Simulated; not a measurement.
**CH3MgO2 (doublet): from a generated start to a stationary point**

Aim: relax a generated start of CH3MgO2 (doublet) and see which bonds hold.

Computed with an electronic-structure code, Gaussian basis. Level: UKS PBE0/def2-SVP.

## Step 1: The starting structure

7 atoms, charge 0, spin multiplicity 2.

Atoms are counted from 1 here; the program's logs count them from 0.

Bond lengths: C1–O2 1.326 Å, C1–Mg3 2.647 Å, C1–H5 1.136 Å, C1–H6 1.104 Å, O2–Mg3 2.004 Å, Mg3–O4 1.963 Å, O4–H7 1.026 Å. Angles: O2–C1–Mg3 47.4°, O2–C1–H5 113.0°, O2–C1–H6 112.4°, Mg3–C1–H5 86.9°, Mg3–C1–H6 85.7°, H5–C1–H6 108.1°, C1–O2–Mg3 103.4°, C1–Mg3–O2 29.2°, C1–Mg3–O4 154.5°, O2–Mg3–O4 176.2°, Mg3–O4–H7 101.4°.

The start is a generated structure. Sticks and bond lists go by distance. 

## Step 2: The run

in.yaml

```yaml
crystal:
  periodic: [false, false, false]
  atoms:
    - {symbol: C, position_ang: [0.133500, 1.315000, -0.560500]}
    - {symbol: O, position_ang: [1.228500, 0.635900, -0.246400]}
    - {symbol: Mg, position_ang: [0.513700, -1.100300, 0.452800]}
    - {symbol: O, position_ang: [-0.066700, -2.830800, 1.175000]}
    - {symbol: H, position_ang: [-0.535000, 1.517500, 0.335600]}
    - {symbol: H, position_ang: [-0.471100, 0.805300, -1.330700]}
    - {symbol: H, position_ang: [-1.087500, -2.742700, 1.115900]}
basis:
  gaussian: {orbitals: def2-SVP}
magnetization: {spin_polarized: true, initial_magnetization: 1}
hamiltonian: {xc: pbe0}
relax: {f_tol: 0.01, max_steps: 150}
```

Command:

```sh
$ dft run in.yaml --threads 1 --pin off --events-out ev --progress --plain --max-ram 16896MiB --backend cuda --devices 0, --max-vram 18GiB
```

Standard output:

```text
Functional definition: PBE0
  name "PBE0"
  cite "Adamo & Barone, J. Chem. Phys. 110, 6158 (1999) doi:10.1063/1.478522"
  cite "Perdew, Burke & Ernzerhof, Phys. Rev. Lett. 77, 3865 (1996) doi:10.1103/PhysRevLett.77.3865"
  parent pbe
  parameter a = 0.25
  parameter kappa = 0.804
  parameter beta = 0.06672455060314922
  exchange = (1 - a)*pbe_x(kappa = kappa, mu = beta*pi^2/3) + a*exact_x
  correlation = pbe_c(beta = beta)
758 factors; integrals over basis functions are off by at most 3.2e-4 eV
mean field evaluation 1: about -10599.4004 eV, gradient 4.9e1 eV
mean field evaluation 2: about -10545.1163 eV, gradient 1.1e2 eV
mean field evaluation 4: about -10608.6252 eV, gradient 1.1e1 eV
mean field evaluation 8: about -10609.0950 eV, gradient 2.0e-1 eV
mean field evaluation 16: about -10609.0953 eV, gradient 1.3e-4 eV
mean field -10609.09529990 eV, -389.8770611681 hartree, gradient 5.8e-5 eV, S^2 0.755478; 0 other end points of the search recorded, 0 dependent functions left out
the calculation of the forces begins
reference -10609.09534018 eV, -389.8770626486 hartree; 19, 18 occupied and 56, 57 virtual orbitals, 758 factors
relax step   1: F+E_penalty+E_count = -10609.09529990 eV  Δ(F+E_penalty+E_count) = +0.000e0 eV  max|allowed force component| = 2.429e0 eV/Å  Δτ_max = 0.0000 Å  (30 SCF iters, accepted)
these checks for a lower state are left out or cut short: starts, cluster_reference, orbital_swaps, neighbouring_geometries, increment
758 factors; integrals over basis functions are off by at most 3.6e-4 eV
mean field -10609.71802503 eV, -389.8999458947 hartree, gradient 6.0e-5 eV, S^2 0.755998; 0 other end points of the search recorded, 0 dependent functions left out
the calculation of the forces begins
reference -10609.71806765 eV, -389.8999474611 hartree; 19, 18 occupied and 56, 57 virtual orbitals, 758 factors
relax step   2: F+E_penalty+E_count = -10609.71802503 eV  Δ(F+E_penalty+E_count) = -6.227e-1 eV  max|allowed force component| = 1.564e0 eV/Å  Δτ_max = 0.1946 Å  (34 SCF iters, accepted)
these checks for a lower state are left out or cut short: starts, cluster_reference, orbital_swaps, neighbouring_geometries, increment
758 factors; integrals over basis functions are off by at most 3.9e-4 eV
mean field evaluation 32: about -10609.9705 eV, gradient 2.0e-5 eV
mean field -10609.97051901 eV, -389.9092248772 hartree, gradient 3.7e-5 eV, S^2 0.755667; 0 other end points of the search recorded, 0 dependent functions left out
the calculation of the forces begins
reference -10609.97056348 eV, -389.9092265114 hartree; 19, 18 occupied and 56, 57 virtual orbitals, 758 factors
relax step   3: F+E_penalty+E_count = -10609.97051901 eV  Δ(F+E_penalty+E_count) = -2.525e-1 eV  max|allowed force component| = 1.340e0 eV/Å  Δτ_max = 0.1125 Å  (33 SCF iters, accepted)
these checks for a lower state are left out or cut short: starts, cluster_reference, orbital_swaps, neighbouring_geometries, increment
758 factors; integrals over basis functions are off by at most 4.6e-4 eV
mean field -10610.05126107 eV, -389.9121920932 hartree, gradient 2.6e-5 eV, S^2 0.754479; 0 other end points of the search recorded, 0 dependent functions left out
the calculation of the forces begins
reference -10610.05130379 eV, -389.9121936632 hartree; 19, 18 occupied and 56, 57 virtual orbitals, 758 factors
relax step   4: F+E_penalty+E_count = -10610.05126107 eV  Δ(F+E_penalty+E_count) = -8.074e-2 eV  max|allowed force component| = 1.571e0 eV/Å  Δτ_max = 0.1943 Å  (34 SCF iters, accepted)
these checks for a lower state are left out or cut short: starts, cluster_reference, orbital_swaps, neighbouring_geometries, increment
758 factors; integrals over basis functions are off by at most 3.8e-4 eV
mean field -10610.19408380 eV, -389.9174407319 hartree, gradient 2.9e-5 eV, S^2 0.754498; 0 other end points of the search recorded, 0 dependent functions left out
the calculation of the forces begins
reference -10610.19412693 eV, -389.9174423166 hartree; 19, 18 occupied and 56, 57 virtual orbitals, 758 factors
relax step   5: F+E_penalty+E_count = -10610.19408380 eV  Δ(F+E_penalty+E_count) = -1.428e-1 eV  max|allowed force component| = 5.467e-1 eV/Å  Δτ_max = 0.1999 Å  (33 SCF iters, accepted)
these checks for a lower state are left out or cut short: starts, cluster_reference, orbital_swaps, neighbouring_geometries, increment
758 factors; integrals over basis functions are off by at most 3.9e-4 eV
mean field -10610.21755956 eV, -389.9183034502 hartree, gradient 1.4e-5 eV, S^2 0.754476; 0 other end points of the search recorded, 0 dependent functions left out
the calculation of the forces begins
reference -10610.21760169 eV, -389.9183049984 hartree; 19, 18 occupied and 56, 57 virtual orbitals, 758 factors
relax step   6: F+E_penalty+E_count = -10610.21755956 eV  Δ(F+E_penalty+E_count) = -2.348e-2 eV  max|allowed force component| = 3.663e-1 eV/Å  Δτ_max = 0.0888 Å  (33 SCF iters, accepted)
these checks for a lower state are left out or cut short: starts, cluster_reference, orbital_swaps, neighbouring_geometries, increment
758 factors; integrals over basis functions are off by at most 3.9e-4 eV
mean field -10610.18468621 eV, -389.9170953767 hartree, gradient 1.6e-5 eV, S^2 0.754267; 0 other end points of the search recorded, 0 dependent functions left out
the calculation of the forces begins
reference -10610.18472697 eV, -389.9170968747 hartree; 19, 18 occupied and 56, 57 virtual orbitals, 758 factors
relax step   7: F+E_penalty+E_count = -10610.18468621 eV  Δ(F+E_penalty+E_count) = +3.287e-2 eV  max|allowed force component| = 1.517e0 eV/Å  Δτ_max = 0.1664 Å  (34 SCF iters, rejected (line search))
these checks for a lower state are left out or cut short: starts, cluster_reference, orbital_swaps, neighbouring_geometries, increment
758 factors; integrals over basis functions are off by at most 3.9e-4 eV
mean field evaluation 64: about -10610.2367 eV, gradient 2.1e-1 eV
mean field -10610.23723024 eV, -389.9190263342 hartree, gradient 2.1e-5 eV, S^2 0.754228; 0 other end points of the search recorded, 0 dependent functions left out
the calculation of the forces begins
reference -10610.23727142 eV, -389.9190278475 hartree; 19, 18 occupied and 56, 57 virtual orbitals, 758 factors
relax step   8: F+E_penalty+E_count = -10610.23723024 eV  Δ(F+E_penalty+E_count) = -1.967e-2 eV  max|allowed force component| = 8.724e-2 eV/Å  Δτ_max = 0.0832 Å  (33 SCF iters, accepted)
these checks for a lower state are left out or cut short: starts, cluster_reference, orbital_swaps, neighbouring_geometries, increment
758 factors; integrals over basis functions are off by at most 3.9e-4 eV
mean field -10610.24021508 eV, -389.9191360250 hartree, gradient 1.5e-5 eV, S^2 0.754103; 0 other end points of the search recorded, 0 dependent functions left out
the calculation of the forces begins
reference -10610.24025600 eV, -389.9191375288 hartree; 19, 18 occupied and 56, 57 virtual orbitals, 758 factors
relax step   9: F+E_penalty+E_count = -10610.24021508 eV  Δ(F+E_penalty+E_count) = -2.985e-3 eV  max|allowed force component| = 9.560e-2 eV/Å  Δτ_max = 0.0490 Å  (35 SCF iters, accepted)
these checks for a lower state are left out or cut short: starts, cluster_reference, orbital_swaps, neighbouring_geometries, increment
758 factors; integrals over basis functions are off by at most 3.9e-4 eV
mean field -10610.24099279 eV, -389.9191646054 hartree, gradient 1.4e-5 eV, S^2 0.754097; 0 other end points of the search recorded, 0 dependent functions left out
the calculation of the forces begins
reference -10610.24103351 eV, -389.9191661017 hartree; 19, 18 occupied and 56, 57 virtual orbitals, 758 factors
relax step  10: F+E_penalty+E_count = -10610.24099279 eV  Δ(F+E_penalty+E_count) = -7.777e-4 eV  max|allowed force component| = 1.647e-1 eV/Å  Δτ_max = 0.0176 Å  (35 SCF iters, accepted)
these checks for a lower state are left out or cut short: starts, cluster_reference, orbital_swaps, neighbouring_geometries, increment
758 factors; integrals over basis functions are off by at most 3.9e-4 eV
mean field -10610.24292717 eV, -389.9192356927 hartree, gradient 2.1e-5 eV, S^2 0.754115; 0 other end points of the search recorded, 0 dependent functions left out
the calculation of the forces begins
reference -10610.24296768 eV, -389.9192371813 hartree; 19, 18 occupied and 56, 57 virtual orbitals, 758 factors
relax step  11: F+E_penalty+E_count = -10610.24292717 eV  Δ(F+E_penalty+E_count) = -1.934e-3 eV  max|allowed force component| = 2.073e-2 eV/Å  Δτ_max = 0.0482 Å  (33 SCF iters, accepted)
these checks for a lower state are left out or cut short: starts, cluster_reference, orbital_swaps, neighbouring_geometries, increment
758 factors; integrals over basis functions are off by at most 4.0e-4 eV
mean field evaluation 96: about -10610.2413 eV, gradient 2.0e-5 eV
mean field -10610.24129560 eV, -389.9191757333 hartree, gradient 2.0e-5 eV, S^2 0.754108; 0 other end points of the search recorded, 0 dependent functions left out
the calculation of the forces begins
reference -10610.24133580 eV, -389.9191772107 hartree; 19, 18 occupied and 56, 57 virtual orbitals, 758 factors
relax step  12: F+E_penalty+E_count = -10610.24129560 eV  Δ(F+E_penalty+E_count) = +1.632e-3 eV  max|allowed force component| = 3.427e-1 eV/Å  Δτ_max = 0.0574 Å  (33 SCF iters, rejected (line search))
these checks for a lower state are left out or cut short: starts, cluster_reference, orbital_swaps, neighbouring_geometries, increment
758 factors; integrals over basis functions are off by at most 3.9e-4 eV
mean field -10610.24343081 eV, -389.9192542008 hartree, gradient 2.2e-5 eV, S^2 0.754132; 0 other end points of the search recorded, 0 dependent functions left out
the calculation of the forces begins
reference -10610.24347119 eV, -389.9192556849 hartree; 19, 18 occupied and 56, 57 virtual orbitals, 758 factors
relax step  13: F+E_penalty+E_count = -10610.24343081 eV  Δ(F+E_penalty+E_count) = -5.036e-4 eV  max|allowed force component| = 3.198e-2 eV/Å  Δτ_max = 0.0287 Å  (34 SCF iters, accepted)
these checks for a lower state are left out or cut short: starts, cluster_reference, orbital_swaps, neighbouring_geometries, increment
758 factors; integrals over basis functions are off by at most 3.9e-4 eV
mean field -10610.24367052 eV, -389.9192630102 hartree, gradient 2.2e-5 eV, S^2 0.754137; 0 other end points of the search recorded, 0 dependent functions left out
the calculation of the forces begins
reference -10610.24371075 eV, -389.9192644887 hartree; 19, 18 occupied and 56, 57 virtual orbitals, 758 factors
relax step  14: F+E_penalty+E_count = -10610.24367052 eV  Δ(F+E_penalty+E_count) = -2.397e-4 eV  max|allowed force component| = 1.941e-2 eV/Å  Δτ_max = 0.0352 Å  (33 SCF iters, accepted)
these checks for a lower state are left out or cut short: starts, cluster_reference, orbital_swaps, neighbouring_geometries, increment
758 factors; integrals over basis functions are off by at most 3.9e-4 eV
mean field -10610.24367188 eV, -389.9192630603 hartree, gradient 4.0e-5 eV, S^2 0.754136; 0 other end points of the search recorded, 0 dependent functions left out
the calculation of the forces begins
reference -10610.24371211 eV, -389.9192645386 hartree; 19, 18 occupied and 56, 57 virtual orbitals, 758 factors
relax step  15: F+E_penalty+E_count = -10610.24367188 eV  Δ(F+E_penalty+E_count) = -1.362e-6 eV  max|allowed force component| = 2.061e-2 eV/Å  Δτ_max = 0.0005 Å  (23 SCF iters, accepted)
these checks for a lower state are left out or cut short: starts, cluster_reference, orbital_swaps, neighbouring_geometries, increment
758 factors; integrals over basis functions are off by at most 4.0e-4 eV
mean field -10610.24363632 eV, -389.9192617535 hartree, gradient 2.3e-5 eV, S^2 0.754143; 0 other end points of the search recorded, 0 dependent functions left out
the calculation of the forces begins
reference -10610.24367644 eV, -389.9192632279 hartree; 19, 18 occupied and 56, 57 virtual orbitals, 758 factors
relax step  16: F+E_penalty+E_count = -10610.24363632 eV  Δ(F+E_penalty+E_count) = +3.556e-5 eV  max|allowed force component| = 6.593e-2 eV/Å  Δτ_max = 0.0253 Å  (34 SCF iters, rejected (line search))
these checks for a lower state are left out or cut short: starts, cluster_reference, orbital_swaps, neighbouring_geometries, increment
758 factors; integrals over basis functions are off by at most 4.0e-4 eV
mean field evaluation 128: about -10610.2437 eV, gradient 2.4e-5 eV
mean field -10610.24368993 eV, -389.9192637235 hartree, gradient 2.4e-5 eV, S^2 0.754145; 0 other end points of the search recorded, 0 dependent functions left out
the calculation of the forces begins
reference -10610.24373011 eV, -389.9192652000 hartree; 19, 18 occupied and 56, 57 virtual orbitals, 758 factors
relax step  17: F+E_penalty+E_count = -10610.24368993 eV  Δ(F+E_penalty+E_count) = -1.805e-5 eV  max|allowed force component| = 1.796e-2 eV/Å  Δτ_max = 0.0126 Å  (34 SCF iters, accepted)
these checks for a lower state are left out or cut short: starts, cluster_reference, orbital_swaps, neighbouring_geometries, increment
758 factors; integrals over basis functions are off by at most 4.0e-4 eV
mean field -10610.24367833 eV, -389.9192632973 hartree, gradient 7.7e-5 eV, S^2 0.754140; 0 other end points of the search recorded, 0 dependent functions left out
the calculation of the forces begins
reference -10610.24371849 eV, -389.9192647729 hartree; 19, 18 occupied and 56, 57 virtual orbitals, 758 factors
relax step  18: F+E_penalty+E_count = -10610.24367833 eV  Δ(F+E_penalty+E_count) = +1.160e-5 eV  max|allowed force component| = 1.319e-2 eV/Å  Δτ_max = 0.0019 Å  (23 SCF iters, rejected (line search))
these checks for a lower state are left out or cut short: starts, cluster_reference, orbital_swaps, neighbouring_geometries, increment
758 factors; integrals over basis functions are off by at most 4.0e-4 eV
mean field -10610.24369647 eV, -389.9192639639 hartree, gradient 5.9e-5 eV, S^2 0.754145; 0 other end points of the search recorded, 0 dependent functions left out
the calculation of the forces begins
reference -10610.24373664 eV, -389.9192654401 hartree; 19, 18 occupied and 56, 57 virtual orbitals, 758 factors
relax step  19: F+E_penalty+E_count = -10610.24369647 eV  Δ(F+E_penalty+E_count) = -6.541e-6 eV  max|allowed force component| = 1.068e-3 eV/Å  Δτ_max = 0.0008 Å  (23 SCF iters, accepted)
758 factors; integrals over basis functions are off by at most 4.0e-4 eV
mean field -10610.24369647 eV, -389.9192639639 hartree, gradient 5.9e-5 eV, S^2 0.754145; 1 other end points of the search recorded, 0 dependent functions left out
the calculation of the forces begins
reference -10610.24373664 eV, -389.9192654401 hartree; 19, 18 occupied and 56, 57 virtual orbitals, 758 factors
Total energy: -10610.24373664 eV, -389.9192654401 hartree
Atom 0 at    -0.004459     1.109080    -0.471848 Å, force     0.000257    -0.000611     0.000297 eV/Å
Atom 1 at     1.116751     0.460779    -0.171359 Å, force     0.000182     0.001068    -0.000465 eV/Å
Atom 2 at     0.182588    -1.055633     0.438589 Å, force    -0.000044     0.000930    -0.000372 eV/Å
Atom 3 at    -0.225395    -2.641680     1.091559 Å, force    -0.000087    -0.000672     0.000232 eV/Å
Atom 4 at    -0.342324     1.924185     0.192888 Å, force     0.000026     0.000037    -0.000071 eV/Å
Atom 5 at    -0.297267     1.202172    -1.532989 Å, force     0.000054     0.000080     0.000006 eV/Å
Atom 6 at    -0.714494    -3.399004     1.394860 Å, force    -0.000388    -0.000833     0.000372 eV/Å
Dipole moment:    -0.332605    -0.072669     0.021412 e Å
```

It took 23 s on 1 × NVIDIA H100 80GB HBM3 with 1 thread of AMD EPYC 7R13 (Zen 3), shared host; peak host memory 2.8 GiB.

Step by step: (the energy doesn't fall at every step)

```csv
step,energy from step 1 (eV),largest force component (eV/Å)
1,0.0000,2.4287
2,-0.6227,1.5643
3,-0.8752,1.3398
4,-0.9560,1.5713
5,-1.0988,0.5467
6,-1.1223,0.3663
7,-1.0894,1.5168
8,-1.1419,0.0872
9,-1.1449,0.0956
10,-1.1457,0.1647
11,-1.1476,0.0207
12,-1.1460,0.3427
13,-1.1481,0.0320
14,-1.1484,0.0194
15,-1.1484,0.0206
16,-1.1483,0.0659
17,-1.1484,0.0180
18,-1.1484,0.0132
19,-1.1484,0.0011
```

Distances of close pairs at the start and the end, largest changes first:

```csv
bond,before (Å),after (Å),change (Å)
C1–Mg3,2.647,2.356,-0.291
Mg3–O4,1.963,1.763,-0.200
O2–Mg3,2.004,1.883,-0.121
O4–H7,1.026,0.951,-0.075
C1–H5,1.136,1.105,-0.031
C1–O2,1.326,1.330,+0.003
C1–H6,1.104,1.105,+0.001
```

Mulliken charges at the end point, from the report:

```csv
atom,value (e)
C1,-0.01
O2,-0.52
Mg3,0.81
O4,-0.61
H5,0.07
H6,0.07
H7,0.19
```

At the end: Bond lengths: C1–O2 1.330 Å, C1–Mg3 2.356 Å, C1–H5 1.105 Å, C1–H6 1.105 Å, O2–Mg3 1.883 Å, Mg3–O4 1.763 Å, O4–H7 0.951 Å. Angles: O2–C1–Mg3 53.0°, O2–C1–H5 118.8°, O2–C1–H6 118.8°, Mg3–C1–H5 118.0°, Mg3–C1–H6 118.0°, H5–C1–H6 115.8°, C1–O2–Mg3 92.7°, C1–Mg3–O2 34.3°, C1–Mg3–O4 162.1°, O2–Mg3–O4 163.6°, Mg3–O4–H7 162.4°.

## Step 3: Outcome

```
                  quantity           value
                     steps              19
             energy gained        1.148 eV
shift from the start (rms)         0.447 Å
              total energy  -10610.2437 eV
             dipole moment          1.64 D
                      ⟨S²⟩           0.754
```

**Reading.** C1–Mg3 went from 2.647 to 2.356 Å. No vibrations were run, so this is a stationary point, not a proven minimum, and this spin need not be the ground state's.
